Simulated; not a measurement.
# IrPt: a listed cell, distorted in several ways, part 2 of 2

How do energy, forces, pressure and gap of IrPt change under further strains and shifts, distortions that keep the symmetry, other functionals? Each case is one self-consistent run.

DFT PBEsol, scalar-relativistic, plane waves, PAW. Earlier steps stand in the parts before.

## 5. A distortion that keeps the symmetry

The change: strain xx, yy, zz, yz, xz, xy = +0.7, +0.7, -2.3, +0.0, +0.0, +0.0 %.

Contents of input.yaml:

```yaml
crystal:
  lattice:
    - [1.402561755, 0.8097694068, 4.3974638086]
    - [-1.402561755, 0.8097694068, 4.3974638086]
    - [0.0, -1.6195388136, 4.3974638086]
  atoms:
    - { symbol: Ir, position: [0.0, 0.0, 0.0] }
    - { symbol: Pt, position: [0.5, 0.5, 0.5] }
basis:
  ecutwfc: 420
kpoints:
  mp_grid: { grid: [18, 18, 18] }
hamiltonian:
  xc: pbesol
scf:
  occupations: { method: gaussian, width: 0.1 }
output:
  forces: true
  stress: true
  eigenvalues: true
  populations: true
  write_density: true
  write_potential: true
  elf: true
  volumetric_format: npy
```

Launch:

```bash
$ dft run input.yaml --threads 1 --pin off --max-ram 1331MiB --backend cpu --events-out ev --progress --plain --runs-dir out
```

What it wrote:

```text
Warning: RAYON_NUM_THREADS=1 ignored (pool sized by the plan → 1); use --threads N
basis.fft_grid_basis auto: the FFT boxes are laid along the combinations [[1, -1, 0], [0, 1, 0], [0, -1, 1]] of the cell's own vectors, 2.805, 4.686 and 2.805 Å long. The dense box has 20×32×20 points. Along the cell's own vectors, as sized, it would have 32×32×32, 2.56 times as many. Of the 12 symmetry operations that the crystal satisfies within crystal.symmetry.tolerance (time reversal apart; of a slab, those that keep its plane) the dense box along the cell's own vectors carries 12, and the one as laid loses 8 of those. basis.fft_grid_basis: typed keeps the cell's own vectors: state it where this run's energies or levels are differenced outside the engine with another run's, or held beside a run that keeps those vectors. Those combinations have planes normal to reciprocal vector 3, as the cell's own vectors have. Each planar average written beside output.write_density, output.write_potential has a row for each plane of the box: 20. The volumetric files lie along those combinations, not along the cell's own vectors: a cube or XSF file states them, and fields.json those of NumPy files.
Engine: dft, x86_64-unknown-linux-gnu
Pseudopotentials: kind: paw
Pseudopotential: Ir, paw, valence charge 17, recommended cutoff 420 eV (normal), Ir.paw
Pseudopotential: Pt, paw, valence charge 18, recommended cutoff 420 eV (normal), Pt.paw
Functional definition: PBEsol
  exchange = pbesol_x
  correlation = pbesol_c
Crystal: 2 atoms, lattice volume = 29.967 Å³
Basis set: ecut = 420 eV, 579 PW (Γ), FFT grids on a1−a2, a2, −a2+a3, exchange–correlation on 40×64×40 points (8 copies of the dense FFT grid, shifted against one another)
Bands: 22, of which v1, the nominal top of the filled ones, is band 18 counted from 1 (17 counted from 0)
Symmetry: 12 space group operations
Space group: R-3m (ITA 166), of the structure as read, at distance tolerance 3.1e-5 Å
k-points: 580 of 5832
Non-local potential: Ir, projectors of the file, l = 0: 3, l = 1: 2, l = 2: 2, l = 3: 1
Non-local potential: Pt, projectors of the file, l = 0: 3, l = 1: 2, l = 2: 2, l = 3: 1
PAW form: soft (Blöchl's): semilocal exchange-correlation on the pseudo side does not see the compensation charge
PAW frozen core: Ir, regenerated for the run's functional, and the local potential with it (the file was generated under x = pbe(κ = 0.804, μ = 0.2195149727645171), c = pbe(β = 0.06672455060314922))
PAW frozen core: Pt, regenerated for the run's functional, and the local potential with it (the file was generated under x = pbe(κ = 0.804, μ = 0.2195149727645171), c = pbe(β = 0.06672455060314922))
PAW one-centre angular grid: Ir, 590 points (default); XC on 64 Gauss nodes
PAW one-centre angular grid: Pt, 590 points (default); XC on 64 Gauss nodes
Initial density: superposition of atomic densities (neutral atoms: chi_scale 0, normalization atom), corrected by the library's trained network
Initial wavefunctions: pseudopotential atomic-orbital guess
Functional: x = pbesol(κ = 0.804, μ = 0.12345679012345678), c = pbesol(β = 0.046)
SCF iter   1: F=—  HF=-24182.647347 eV  |F-HF|=—  |Δ(HF+E_count)|=         —  Δρ=7.75e-3  dr2=9.95e-3  ethr=1.77e-3  ⟨swp⟩=5.0  Hψ=49290  notcnv=0
preconditioner: auto → Kerker (q_TF=auto, 2.800 Å⁻¹)  [metal: Δε(μ)=0.005 eV  Ē_g=9.262 eV  σ=0.100 eV  W_gap=0.03  n_scr=14 (ndim 8)  ℏωp=29.6 eV  f_vac=0.000  D(μ)=2.45/eV (n_scr^D=28)]
SCF iter   2: F=—  HF=-24182.646814 eV  |F-HF|=—  |Δ(HF+E_count)|=   5.34e-4  Δρ=3.93e-3  dr2=2.63e-3  ethr=2.84e-5  ⟨swp⟩=2.2  Hψ=21576  notcnv=0
SCF iter   3: F=—  HF=-24182.646240 eV  |F-HF|=—  |Δ(HF+E_count)|=   5.73e-4  Δρ=5.04e-4  dr2=1.07e-4  ethr=7.52e-6  ⟨swp⟩=2.0  Hψ=17812  notcnv=0
SCF iter   4: F=—  HF=-24182.646229 eV  |F-HF|=—  |Δ(HF+E_count)|=   1.13e-5  Δρ=1.02e-4  dr2=8.48e-6  ethr=3.06e-7  ⟨swp⟩=1.0  Hψ=12654  notcnv=0
SCF iter   5: F=—  HF=-24182.646228 eV  |F-HF|=—  |Δ(HF+E_count)|=   6.18e-7  Δρ=2.78e-5  dr2=1.67e-7  ethr=2.42e-8  ⟨swp⟩=1.1  Hψ=12708  notcnv=0
SCF iter   6: F=-24182.646228 eV  HF=-24182.646228 eV  |F-HF|=5.36e-9  |Δ(HF+E_count)|=   3.42e-8  Δρ=5.83e-6  dr2=1.01e-8  ethr=2.86e-10  ⟨swp⟩=8.1  Hψ=74596  notcnv=0
SCF 1 converged in 6 iterations: F = -24182.646228 eV  dr2 = 1.01e-8
SCF converged after 6 iterations
Free energy (F): -24182.646228 eV
Harris-Foulkes:  -24182.646228 eV  (|F-HF|=5.36e-9)
Internal energy: -24182.633894 eV  (E = F + TS)
E sigma→0 (E₀):  -24182.640061 eV
Entropy (-TS):   -0.012334 eV (-6.167 meV/atom)
Fermi energy:    23.671798 eV
--- Per-component energies (eV) ---
  E_band       = -240.859000
  E_kinetic    = 1259.189624
  E_local      = -2593.356698  (includes V_loc(G=0)·N_el)
  E_nonlocal   = 278.385940
  E_hartree    = 970.642129
  E_xc         = -526.149813
  E_vxc        = -601.192283  (∫ρ·V_xc dr)
  E_paw        = -18404.766742  (= ΣΔE_a)
  E_vpaw       = -525.166125  (= ΣTr[D̂ρ^β])
  E_aug_tail   = 0.000265  (compensation charges beyond the density's cutoff)
  E_ewald      = -5167.130865
  E_core_change = 0.552266  (= ΣΔE_core)
  E_smearing   = -0.012334  (= −TS)
  E_closure    = 0.000000  (closes the sum)
  Σ components = -24182.646228   (vs F -24182.646228, Δ=0.00e0)
--- Forces (eV/Å), atoms counted from 1 ---
  atom   1  Ir     0.00000000     0.00000000     0.00000000
  atom   2  Pt     0.00000000     0.00000000     0.00000000
  max |Σ_I F_I| component: 5.09e-31 eV/Å
--- Stress (GPa, compression-positive) ---
      -12.256292       0.000000       0.000000
        0.000000     -12.256292      -0.000000
        0.000000      -0.000000      -2.544388
  P = ⅓ Tr σ = -9.0190 GPa (-90.190 kbar)
--- Band table (eV; the first three rows and the last of 580) ---
  k-point 0: bands = ["-75.1892", "-68.8215", "-29.5284", "-29.1458", "-29.1458", "-25.6491", "-25.4350", "-25.4350", "13.1544", "16.2191", "19.5485", "19.5485", "19.8506", "19.8506", "20.2758", "22.2808", "22.2808", "23.3841", "24.2639", "24.2639", "30.5126", "37.0431"]
  k-point 1: bands = ["-75.1886", "-68.8206", "-29.5266", "-29.1556", "-29.1482", "-25.6483", "-25.4482", "-25.4382", "13.2683", "16.3162", "19.4882", "19.6120", "19.7704", "19.9117", "20.3173", "22.1916", "22.3081", "22.7377", "24.2143", "25.0253", "30.4851", "37.2417"]
  k-point 2: bands = ["-75.1870", "-68.8183", "-29.5213", "-29.1836", "-29.1551", "-25.6461", "-25.4860", "-25.4475", "13.6027", "16.5959", "19.3162", "19.5535", "19.7864", "20.0964", "20.4384", "21.7636", "22.1197", "22.3972", "24.0730", "26.1369", "30.4494", "37.7530"]
  k-point 579: bands = ["-75.1891", "-68.8216", "-29.5078", "-29.1454", "-29.1454", "-25.6803", "-25.4360", "-25.4360", "15.3489", "15.4838", "19.3097", "19.9213", "20.0105", "20.0105", "20.6953", "20.6953", "21.7120", "21.7120", "22.7676", "22.7676", "37.1577", "37.5531"]
--- Löwdin populations: 2 sites ---
  site symbol       q [e]
     0     Ir     16.8208
     1     Pt     17.8185
  spilling = 0.010305 (of n_electrons = 35.000000)
```

Wall time 52 s (1 thread of an x86-64 CPU, shared host); peak memory 0.57 GiB.

Per atom:

```csv
atom,Löwdin electrons
Ir1,16.82
Pt2,17.82
```

The Löwdin counts miss 0.36 of the 35 electrons, which the atomic orbitals do not span, so they are no charges.

Axes a, b and c in the maps are those of this run's conventional cell (a, b, c = 2.805, 2.805, 13.192 Å).

Density in a lattice plane of the grid's cell (edges 2.81 and 13.19 Å, at 0.000 of the third edge), which holds Ir and Pt.

Ten even steps from '0' (0.15 e/Å³) to '9' (11.80 e/Å³):
```
310001
000000
000100
000000
000000
000000
000100
000000
310001
960006
310001
000000
000100
000000
000000
000000
000100
000000
310001
750005
```
Columns run along the first of these edges and rows up along the second, over one cell in 6 and 20 even steps from the bottom left corner. Atoms in the plane (fractional): Ir at (0.00, 0.00), Pt at (0.00, 0.50).

ELF in the same plane.

Ten even steps from '0' (0.14) to '9' (0.66):
```
862226
222222
123632
013331
002320
122322
323632
222222
862226
994249
862226
222222
323632
122322
002320
013331
123632
222222
862226
294449
```
Columns run along the first of these edges and rows up along the second, over one cell in 6 and 20 even steps from the bottom left corner. Atoms in the plane (fractional): Ir at (0.00, 0.00), Pt at (0.00, 0.50).

Both are smooth fields of the valence electrons: close to the nuclei they are not physical.

## 6. A distortion of lower symmetry

The change: strain xx, yy, zz, yz, xz, xy = +4.3, +3.2, +2.4, -0.1, +0.2, -1.0 %.

Contents of input.yaml:

```yaml
crystal:
  lattice:
    - [1.4510831967, 0.8121077785, 4.6081537515]
    - [-1.4527910873, 0.8387587911, 4.6039207798]
    - [0.0222265086, -1.6627457696, 4.6081596062]
  atoms:
    - { symbol: Ir, position: [0.0, 0.0, 0.0] }
    - { symbol: Pt, position: [0.5, 0.5, 0.5] }
basis:
  ecutwfc: 420
kpoints:
  mp_grid: { grid: [18, 18, 18] }
hamiltonian:
  xc: pbesol
scf:
  occupations: { method: gaussian, width: 0.1 }
output:
  forces: true
  stress: true
  eigenvalues: true
  populations: true
```

Launch:

```bash
$ dft run input.yaml --threads 1 --pin off --max-ram 1331MiB --backend cpu --events-out ev --progress --plain --runs-dir out
```

What it wrote:

```text
Warning: crystal.lattice misses the space group found at crystal.symmetry.tolerance 1.0e-5 in a digit that the deck types, which is why this is a warning: making the lattice exact moves one of its numbers by a whole unit of that number's last typed decimal, or more. The operation that it misses by the most changes a squared length by the fraction 8.24e-6. The run uses the lattice that is a stretch of the typed one, with no rotation, onto the one that keeps every operation to a double's rounding (on a very oblique basis the stretch itself rounds by more); the deck's lattice vector that moved farthest moved by 1.01e-5 Å. To run the lattice as typed, set crystal.symmetry.tolerance under 8.24e-6, the least fraction by which an operation that the lattice misses changes a squared length (the same key also sets how far an atom may lie from its image, so lowering it can lose operations that the atoms keep only within it), or set crystal.symmetry.detect: false (a key that needs symmetry detection or time reversal refuses this as the deck is read). crystal.lattice made exact, in Å and degrees: [[1.451088255507384, 0.8121159678636414, 4.608156682029609], [-1.452786534191869, 0.8387666773128604, 4.603920779809359], [0.02223107139183931, -1.6627372938686444, 4.608156675690166]]. Pasted over the deck's crystal.lattice, beside positions in fractional coordinates, it runs the same cell (given as lengths and angles, that cell in the form's own orientation, a rigid turn of the misfit's size from the one run here, for which a checkpoint.post_process_only pass over this run's state can be refused: where this run relaxes nothing, give such a pass this deck's own crystal.lattice, as typed; behind a relaxation, as crystal.lattice, the state's own cell, identity.cell in its checkpoint.json), and a matrix so pasted ends this notice, except on a very skew basis of the lattice, where the rounding of the pasted numbers themselves can read as a misfit: the cell is then moved again, and that move is told again. The lattice as run is in this notice's lattice.as_run_ang field (Run.prep()["deck_notices"] in Python, the deck_notice line of an events file, deck_notices of dft run --dry-run=json, or deck_notices in record.json in the deck's checkpoint.write directory).
Warning: RAYON_NUM_THREADS=1 ignored (pool sized by the plan → 1); use --threads N
basis.fft_grid_basis auto: the FFT boxes are laid along the combinations [[1, 0, -1], [0, 1, -1], [0, 0, 1]] of the cell's own vectors, 2.858, 2.904 and 4.899 Å long. The dense box has 20×20×36 points. Along the cell's own vectors, as sized, it would have 36×36×36, 3.24 times as many. Of the 4 symmetry operations that the crystal satisfies within crystal.symmetry.tolerance (time reversal apart; of a slab, those that keep its plane) the dense box along the cell's own vectors carries 4, and the one as laid loses 2 of those. basis.fft_grid_basis: typed keeps the cell's own vectors: state it where this run's energies or levels are differenced outside the engine with another run's, or held beside a run that keeps those vectors.
[... 7 set-up lines as earlier in the session ...]
Crystal: 2 atoms, lattice volume = 33.282 Å³
Basis set: ecut = 420 eV, 661 PW (Γ), FFT grids on a1−a3, a2−a3, a3, exchange–correlation on 40×40×72 points (8 copies of the dense FFT grid, shifted against one another)
Bands: 22, of which v1, the nominal top of the filled ones, is band 18 counted from 1 (17 counted from 0)
[... 1 set-up line as earlier in the session ...]
Space group: C2/m (ITA 12), of the structure as read, at distance tolerance 3.2e-5 Å
k-points: 1550 of 5832
[... 10 set-up lines as earlier in the session ...]
SCF iter   1: F=—  HF=-24182.207262 eV  |F-HF|=—  |Δ(HF+E_count)|=         —  Δρ=8.32e-3  dr2=1.66e-2  ethr=1.77e-3  ⟨swp⟩=4.8  Hψ=128043  notcnv=0
preconditioner: auto → Kerker (q_TF=auto, 2.751 Å⁻¹)  [metal: Δε(μ)=0.001 eV  Ē_g=8.254 eV  σ=0.100 eV  W_gap=0.00  n_scr=16 (ndim 8)  ℏωp=28.1 eV  f_vac=0.000  D(μ)=3.07/eV (n_scr^D=34)]
SCF iter   2: F=—  HF=-24182.205085 eV  |F-HF|=—  |Δ(HF+E_count)|=   2.18e-3  Δρ=4.27e-3  dr2=5.06e-3  ethr=4.75e-5  ⟨swp⟩=2.3  Hψ=57768  notcnv=0
SCF iter   3: F=—  HF=-24182.203882 eV  |F-HF|=—  |Δ(HF+E_count)|=   1.20e-3  Δρ=5.90e-4  dr2=2.22e-4  ethr=1.45e-5  ⟨swp⟩=2.0  Hψ=46247  notcnv=0
SCF iter   4: F=—  HF=-24182.203851 eV  |F-HF|=—  |Δ(HF+E_count)|=   3.09e-5  Δρ=1.33e-4  dr2=1.73e-5  ethr=6.35e-7  ⟨swp⟩=1.0  Hψ=33828  notcnv=0
SCF iter   5: F=—  HF=-24182.203851 eV  |F-HF|=—  |Δ(HF+E_count)|=   3.94e-7  Δρ=3.35e-5  dr2=2.94e-7  ethr=4.94e-8  ⟨swp⟩=1.1  Hψ=34209  notcnv=0
```

Run time: 68 s. Hardware: 1 thread, shared host.

It was stopped at the time limit.

## 7. Summary of results

What follows sums up all 2 parts.

| step | case | energy (meV/atom) | pressure (GPa) | largest force (eV/Å) | gap on the mesh (eV) |
| --- | --- | --- | --- | --- | --- |
| 2 | functional and cell changed: r2SCAN | n/a | -1.8 | 0.00 | 0.00 |
| 3 | a change within the space group | +0.0 | -35.1 | 0.00 | 0.00 |
| 4 | a change within a subgroup | -282.4 | -8.1 | 0.00 | 0.00 |
| 5 | a distortion that keeps the symmetry | -308.9 | -9.0 | 0.00 | 0.00 |
| 6 | a distortion of lower symmetry | timeout |  |  |  |

Energies are counted from step 3, with the smearing taken to zero. Other atoms or functionals have another zero of energy (n/a). A gap of 0.00 means none on the mesh at this level.

What this shows: The distorted cells of the listed formula and level show no gap on the mesh. The runs treat Ir, Pt without spin-orbit coupling.
